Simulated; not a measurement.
# CuNi2: properties of a relaxed candidate, part 3 of 3

The task, for CuNi2: compute bands, density of states and charges, tighten the relaxation and compute its phonons.

DFT PBE, scalar-relativistic, plane waves, PAW.

**6. Zone-centre modes**

input.yaml reads:

```yaml
crystal:
  lattice:
    - [4.3387819197, 0.0, 0.0]
    - [-2.1693909598, 3.7574953639, 0.0]
    - [0.0, 0.0, 4.134034372]
  atoms:
    - { symbol: Cu, position: [0.3333333333, 0.6666666667, 0.5] }
    - { symbol: Cu, position: [0.6666666667, 0.3333333333, 0.5] }
    - { symbol: Ni, position: [0.0, 0.6716178034, 0.0], spin: 0.52 }
    - { symbol: Ni, position: [0.6716178034, 0.0, 0.0], spin: 0.52 }
    - { symbol: Ni, position: [0.3283821966, 0.3283821966, 0.0], spin: 0.52 }
    - { symbol: Ni, position: [0.0, 0.0, 0.5], spin: 0.45 }
basis:
  ecutwfc: 420
kpoints:
  mp_grid: { grid: [12, 12, 10] }
hamiltonian:
  xc: pbe
scf:
  occupations: { method: gaussian, width: 0.2 }
output:
  eigenvalues: true
  populations: true
magnetization:
  spin_polarized: true
phonons:
  method: dfpt
  eigenvectors: true
```

Started as:

```sh
dft run input.yaml --threads 4 --pin off --max-ram 8192MiB --backend cpu --events-out ev --progress --plain --runs-dir out
```

The log of the run:

```text
Warning: RAYON_NUM_THREADS=4 ignored (pool sized by the plan → 4); use --threads N
zone centre: on kpoints.mp_grid the ground state, and the responses unless they are solved on pairs of k-points, stand on 444 of the mesh's 1440 k-points, reduced under 2 symmetry operations, with k and −k counted as one. Each operation leaves every solved displacement unchanged or reverses it
Engine: dft, x86_64-unknown-linux-gnu
Pseudopotentials: kind: paw
Pseudopotential: Cu, paw, valence charge 19, recommended cutoff 420 eV (normal), Cu.paw
Pseudopotential: Ni, paw, valence charge 18, recommended cutoff 420 eV (normal), Ni.paw
Functional definition: PBE
  parameter kappa = 0.804
  parameter beta = 0.06672455060314922
  exchange = pbe_x(kappa = kappa, mu = beta*pi^2/3)
  correlation = pbe_c(beta = beta)
Crystal: 6 atoms, lattice volume = 67.397 Å³
Basis set: ecut = 420 eV, 1303 PW (Γ), exchange–correlation on 60×60×60 points (8 copies of the dense FFT grid, shifted against one another)
Bands: 68, of which v1, the nominal top of the filled ones, is band 55 counted from 1 (54 counted from 0)
Symmetry: 12 space group operations
Space group: P-62m (ITA 189), of the structure as read, at distance tolerance 4.1e-5 Å
Magnetic group: BNS 189.221 (UNI 1451), of the structure as read, at distance tolerance 4.1e-5 Å
k-points: 114 of 1440 (time reversal used)
Non-local potential: Cu, projectors of the file, l = 0: 3, l = 1: 2, l = 2: 3, l = 3: 1
Non-local potential: Ni, projectors of the file, l = 0: 3, l = 1: 2, l = 2: 3, l = 3: 1
PAW form: soft (Blöchl's): semilocal exchange-correlation on the pseudo side does not see the compensation charge
PAW one-centre angular grid: Cu, 590 points (default); XC on 64 Gauss nodes
PAW one-centre angular grid: Ni, 590 points (default); XC on 64 Gauss nodes
Initial density: superposition of atomic densities (chi_scale 0.1, normalization cell)
Starting moments: Σ|m| = 2.01 μB on 4 of 6 sites
Initial wavefunctions: pseudopotential atomic-orbital guess
Functional: x = pbe(κ = 0.804, μ = 0.2195149727645171), c = pbe(β = 0.06672455060314922)
SCF 1 converged in 17 iterations: F = -36609.012123 eV  dr2 = 3.40e-9
a single point of the input's cell can leave the moments in the input for a lower state (scf.lower_state_search): this run first made a single point of its cell. This run's own SCFs start from the density of the state that the single point found, with the moments in the input. The single point stayed on the moments in the input.
k-points: 444 of 1440 (irreducible under 2 space group operations, time reversal used)
Initial density: read from a saved state, or passed on in memory by an earlier SCF of this step, an earlier step, the calling program or the single point that the run made first
Stability of the state it starts from, as read at its close in the collinear treatment: not read negative (Ritz values of 1 − χ₀K, real part plus size of imaginary part, from 0.70 to 0.72, by its mixing steps under the symmetry group of the SCF that read it); its run was given moments
Starting moments: Σ|m| = 2.01 μB on 4 of 6 sites; this step starts from the density that it was given
iter 1 solved again at ethr=2.03e-9 eV; its pass at ethr=3.10e-3 eV (dr2=2.24e-6 eV) is discarded
SCF iter   1: F=—  HF=-36609.012122 eV  |F-HF|=—  |Δ(HF+E_count)|=         —  Δρ=7.70e-7 (↑5.94e-7 ↓7.70e-7)  dr2=1.33e-9  dr2_m=5.39e-11  M=1.743 μB ∫|m|=2.045 μB  β_m=0.65  ethr=2.03e-9  ⟨swp⟩=4.5  Hψ=413473  notcnv=0
preconditioner: auto → Kerker (q_TF=auto, 2.350 Å⁻¹)  [metal: Δε(μ)=0.004 eV  Ē_g=9.401 eV  σ=0.200 eV  W_gap=0.01  n_scr=20 (ndim 8)  ℏωp=35.6 eV  f_vac=0.000  D(μ)=8.87/eV (n_scr^D=144)]
spin=Collinear: Kerker preconditioning applied to the charge; magnetization (m = ρ↑ − ρ↓) channel mixes plain (no charge-response kernel on spin).
SCF iter   2: F=—  HF=-36609.012123 eV  |F-HF|=—  |Δ(HF+E_count)|=   3.02e-7  Δρ=1.71e-6 (↑1.62e-6 ↓1.71e-6)  dr2=3.94e-9  dr2_m=1.36e-11  M=1.743 μB ∫|m|=2.045 μB  β_m=0.30  ethr=1.21e-12  ⟨swp⟩=2.7  Hψ=113175  notcnv=0
SCF iter   3: F=—  HF=-36609.012123 eV  |F-HF|=—  |Δ(HF+E_count)|=  6.62e-10  Δρ=4.06e-7 (↑3.91e-7 ↓4.06e-7)  dr2=2.78e-10  dr2_m=1.60e-11  M=1.743 μB ∫|m|=2.045 μB  β_m=0.59  ethr=1.21e-12  ⟨swp⟩=2.0  Hψ=105580  notcnv=0
SCF iter   4: F=—  HF=-36609.012123 eV  |F-HF|=—  |Δ(HF+E_count)|=  2.26e-10  Δρ=7.26e-7 (↑7.26e-7 ↓6.82e-7)  dr2=6.68e-10  dr2_m=1.05e-11  M=1.743 μB ∫|m|=2.045 μB  β_m=0.42  ethr=1.00e-12  ⟨swp⟩=2.0  Hψ=85501  notcnv=0  recentre
SCF iter   5: F=—  HF=-36609.012123 eV  |F-HF|=—  |Δ(HF+E_count)|=  2.18e-10  Δρ=3.03e-7 (↑2.71e-7 ↓3.03e-7)  dr2=9.30e-11  dr2_m=8.26e-12  M=1.743 μB ∫|m|=2.045 μB  β_m=0.71  ethr=1.00e-12  ⟨swp⟩=2.3  Hψ=74602  notcnv=0
SCF iter   6: F=—  HF=-36609.012123 eV  |F-HF|=—  |Δ(HF+E_count)|=  7.28e-11  Δρ=3.62e-7 (↑3.50e-7 ↓3.62e-7)  dr2=1.74e-10  dr2_m=2.29e-12  M=1.743 μB ∫|m|=2.045 μB  β_m=0.72  ethr=1.00e-12  ⟨swp⟩=2.0  Hψ=79105  notcnv=0
SCF iter   7: F=—  HF=-36609.012123 eV  |F-HF|=—  |Δ(HF+E_count)|=  5.82e-11  Δρ=1.72e-7 (↑8.37e-8 ↓1.72e-7)  dr2=2.85e-11  dr2_m=2.87e-12  M=1.743 μB ∫|m|=2.045 μB  β_m=0.79  ethr=1.00e-12  ⟨swp⟩=1.0  Hψ=60384  notcnv=0
SCF iter   8: F=—  HF=-36609.012123 eV  |F-HF|=—  |Δ(HF+E_count)|=    0.00e0  Δρ=6.68e-8 (↑3.32e-8 ↓6.68e-8)  dr2=4.31e-12  dr2_m=4.84e-13  M=1.743 μB ∫|m|=2.045 μB  β_m=0.82  ethr=1.00e-12  ⟨swp⟩=1.0  Hψ=60384  notcnv=0
SCF iter   9: F=—  HF=-36609.012123 eV  |F-HF|=—  |Δ(HF+E_count)|=    0.00e0  Δρ=6.42e-8 (↑3.37e-8 ↓6.42e-8)  dr2=4.00e-12  dr2_m=2.13e-13  M=1.743 μB ∫|m|=2.045 μB  β_m=0.91  ethr=1.00e-12  ⟨swp⟩=1.0  Hψ=60384  notcnv=0
SCF iter  10: F=—  HF=-36609.012123 eV  |F-HF|=—  |Δ(HF+E_count)|=  7.28e-12  Δρ=2.83e-8 (↑1.39e-8 ↓2.83e-8)  dr2=8.62e-13  dr2_m=3.91e-14  M=1.743 μB ∫|m|=2.045 μB  β_m=0.95  ethr=1.00e-12  ⟨swp⟩=1.0  Hψ=60384  notcnv=0
SCF iter  11: F=—  HF=-36609.012123 eV  |F-HF|=—  |Δ(HF+E_count)|=    0.00e0  Δρ=1.10e-8 (↑4.60e-9 ↓1.10e-8)  dr2=1.26e-13  dr2_m=1.03e-14  M=1.743 μB ∫|m|=2.045 μB  β_m=0.98  ethr=1.00e-12  ⟨swp⟩=1.0  Hψ=60384  notcnv=0
SCF iter  12: F=-36609.012123 eV  HF=-36609.012123 eV  |F-HF|=0.00e0  |Δ(HF+E_count)|=  7.28e-12  Δρ=1.43e-8 (↑6.98e-9 ↓1.43e-8)  dr2=2.57e-13  dr2_m=9.15e-15  M=1.743 μB ∫|m|=2.045 μB  ethr=1.00e-12  ⟨swp⟩=3.0  Hψ=213175  notcnv=0
SCF 2 converged in 12 iterations: F = -36609.012123 eV  dr2 = 2.57e-13
DFPT response loops at Γ: preconditioner auto → Kerker (q_TF=auto, 2.960 Å⁻¹) (partly filled bands, converged f_vac=0.000); β = 1.00, the filter's whole step (`scf.mixing.beta` (0.30) is not read by the response loops under this deck's `scf.mixing.preconditioner`; to damp them name `kerker` or `kerker_dos`, under which they read `scf.mixing.beta`, and type it under 1.00, their step now; both keys bind the ground state too); Broyden in place of MSR1
the response loops of the zone centre start from zero, take more passes and end by a threshold: the memory limit or budget leaves too little room for the subspace of the ground state's own states beside the solves, or none could be made (phonons.method)
```

Run time: 62 min. Hardware: 4 threads of Intel Xeon at 2.50GHz (Skylake/Cascade Lake), shared host.

It was stopped at the time limit.

**7. Results**

This closing draws on all 3 parts.

```
                 quantity                          value
                      gap                   none (metal)
states at the Fermi level          10.33 per eV per cell
            Bader charges  Cu +0.04, Ni -0.02 to -0.01 e
```

In words: Bands cross the Fermi level: a metal at this level of theory. Of the projected weight within 0.25 eV of the Fermi level, the largest part is Ni 3d (87 %). Other magnetic orders were not searched.
